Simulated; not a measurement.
# YMg(110) (Pm-3m bulk, slab 11 Å thick): what a tunnelling microscope would see

The task: relax YMg(110) (Pm-3m bulk, slab 11 Å thick) and compute the vacuum tail of its states by energy, as an STM tip samples it.

Program: an electronic-structure code. Level of theory: DFT PBE, scalar-relativistic, plane waves, PAW. These are calculated values, not measurements.

## (1) The structure to begin with

The structure is orthorhombic, space group Pmmm (No. 47). The conventional cell has a = 3.797 Å, b = 5.370 Å, c = 28.740 Å, α = 90.00°, β = 90.00°, γ = 90.00°. Y (site symmetry mm2) has 6 Mg at 3.29 Å as nearest neighbours. Mg (site symmetry mm2) has 6 Y at 3.29 Å as nearest neighbours. Y (site symmetry mm2) is surrounded by 8 Mg at 3.29 Å. Mg (site symmetry mm2) is surrounded by 8 Y at 3.29 Å. Around Y (site symmetry mmm) lie 8 Mg at 3.29 Å. Around Mg (site symmetry mmm) lie 8 Y at 3.29 Å.

Structure file:

```
CELL_PARAMETERS angstrom
3.79700 0.00000 0.00000
0.00000 5.36977 0.00000
0.00000 0.00000 28.73954
ATOMIC_POSITIONS crystal
Y 0.50000 0.00000 0.31316
Mg 0.00000 0.50000 0.31316
Y 0.50000 0.50000 0.40658
Mg 0.00000 0.00000 0.40658
Y 0.50000 0.00000 0.50000
Mg 0.00000 0.50000 0.50000
Y 0.50000 0.50000 0.59342
Mg 0.00000 0.00000 0.59342
Y 0.50000 0.00000 0.68684
Mg 0.00000 0.50000 0.68684
```

Slab cut from the bulk at the bulk's listed lattice constants, lower half held.

## (2) Relaxing the atoms

Contents of input.yaml:

```yaml
crystal:
  lattice:
    - [3.797, 0.0, 0.0]
    - [0.0, 5.3697689, 0.0]
    - [0.0, 0.0, 28.7395376278]
  atoms:
    - { symbol: "Y", position: [0.5, 0.0, 0.3131574389] }
    - { symbol: Mg, position: [0.0, 0.5, 0.3131574389] }
    - { symbol: "Y", position: [0.5, 0.5, 0.4065787195] }
    - { symbol: Mg, position: [0.0, 0.0, 0.4065787195] }
    - { symbol: "Y", position: [0.5, 0.0, 0.5] }
    - { symbol: Mg, position: [0.0, 0.5, 0.5] }
    - { symbol: "Y", position: [0.5, 0.5, 0.5934212805] }
    - { symbol: Mg, position: [0.0, 0.0, 0.5934212805] }
    - { symbol: "Y", position: [0.5, 0.0, 0.6868425611] }
    - { symbol: Mg, position: [0.0, 0.5, 0.6868425611] }
basis:
  ecutwfc: 420
  fft_grid_basis: typed
kpoints:
  mp_grid: { grid: [7, 5, 1] }
hamiltonian:
  xc: pbe
scf:
  occupations: { method: gaussian, width: 0.1 }
output:
  forces: true
  eigenvalues: true
efield:
  axis: 3
  dipole_correction: true
  ramp_width: 0.04
relax:
  adjacent_minimum: "off"
  f_tol: 0.04
  max_steps: 40
  constraints: [{ sites: [0, 1, 2, 3] }]
```

Command:

```bash
> dft run input.yaml --threads 1 --pin off --max-ram 2211MiB --backend cpu --events-out ev --progress --plain --runs-dir out
```

The program printed, cut to the lines that bear on the results:

```text
Warning: RAYON_NUM_THREADS=1 ignored (pool sized by the plan → 1); use --threads N
[...]
Pseudopotentials: kind: paw
Pseudopotential: Y, paw, valence charge 11, recommended cutoff 420 eV (normal), Y.paw
Pseudopotential: Mg, paw, valence charge 10, recommended cutoff 420 eV (normal), Mg.paw
Functional definition: PBE
[...]
Crystal: 10 atoms, lattice volume = 585.971 Å³
Basis set: ecut = 420 eV, 11373 PW (Γ), exchange–correlation on 54×72×400 points (8 copies of the dense FFT grid, shifted against one another)
Bands: 63, of which v1, the nominal top of the filled ones, is band 53 counted from 1 (52 counted from 0)
Symmetry: 4 space group operations
k-points: 12 of 35
[...]
SCF iter   1: F=—  HF=-28861.019773 eV  |F-HF|=—  |Δ(HF+E_count)|=         —  Δρ=1.89e-3  dr2=9.64e-2  ethr=1.77e-3  p=0.000 e·Å  D=1.35e-13 V/Å  ΔV_dip=-0.00 eV  dr2_dipole=1.99e-6  V_vac-E_F(+/−)=3.45/3.45 eV  ⟨swp⟩=9.0  Hψ=3366  notcnv=0
[...]
relax step   1: F+E_penalty+E_count = -28861.01625963 eV  Δ(F+E_penalty+E_count) = +0.000e0 eV  max|allowed force component| = 2.715e-1 eV/Å  Δτ_max = 0.0000 Å  (6 SCF iters, dr2 threshold 4.00e-5 eV, accepted)
[...]
relax step   4: F+E_penalty+E_count = -28861.04707760 eV  Δ(F+E_penalty+E_count) = -1.032e-3 eV  max|allowed force component| = 5.245e-2 eV/Å  Δτ_max = 0.0419 Å  (7 SCF iters, accepted)
[...]
Work function:   Φ+ = 3.5882 eV   Φ− = 3.5181 eV
Levels:          The Fermi level and band energies are counted from a zero that moves with the ramp; work functions are not
[...]
--- Forces (eV/Å), atoms counted from 1 ---
  atom   1  Y      0.00000000     0.00000000     0.27338794
  atom   2  Mg     0.00000000     0.00000000    -0.03181204
  atom   3  Y      0.00000000     0.00000000    -0.09223620
  atom   4  Mg     0.00000000     0.00000000    -0.15217348
  atom   5  Y      0.00000000     0.00000000     0.00056692
  atom   6  Mg     0.00000000     0.00000000     0.00033142
  atom   7  Y      0.00000000     0.00000000     0.00164221
  atom   8  Mg     0.00000000     0.00000000    -0.00006990
[...]
--- Band table (eV; the first three rows and the last of 12) ---
[...]
--- Relaxed structure (5 steps of the walk, 5 accepted, 0 SCFs on fresh bases) ---
  F+E_penalty+E_count = -28861.04772469 eV   max|allowed force component| = 1.642e-3 eV/Å
  atoms:
    - { symbol: Y, position: [0.5000000000000001, 0.0, 0.31315743890000003] }
    - { symbol: Mg, position: [0.0, 0.5000000000000001, 0.31315743890000003] }
    - { symbol: Y, position: [0.5000000000000001, 0.5000000000000001, 0.4065787195000001] }
    - { symbol: Mg, position: [0.0, 0.0, 0.4065787195000001] }
    - { symbol: Y, position: [0.5000000000000001, 0.0, 0.4989209525588981] }
    - { symbol: Mg, position: [0.0, 0.5000000000000001, 0.5011363660273014] }
    - { symbol: Y, position: [0.5000000000000001, 0.5000000000000001, 0.5964499898390894] }
    - { symbol: Mg, position: [0.0, 0.0, 0.5904620633033596] }
    - { symbol: Y, position: [0.5000000000000001, 0.0, 0.680413133411892] }
    - { symbol: Mg, position: [0.0, 0.5000000000000001, 0.690192608046735] }
```

It took 4.3 min on 1 thread of Arm Neoverse V1, shared host; peak memory 0.76 GiB.

The steps of the relaxation:

| step | E - E(step 1) (eV/cell) | largest force component (eV/Å) |
| --- | --- | --- |
| 1 | 0.0000 | 0.2715 |
| 2 | -0.0225 | 0.0773 |
| 3 | -0.0298 | 0.0712 |
| 4 | -0.0308 | 0.0524 |
| 5 | -0.0315 | 0.0016 |

Step 1 is the start.

The cell repeats along c, and a dipole correction in the vacuum removes the field between the copies.

Atoms 1, 2, 3, 4, counted from 1, stay fixed.

From the log: work function 3.59 eV (top face), 3.52 eV (bottom face); dipole along +c -0.008 e·Å per cell.

(Continued in part 2 of 2.)
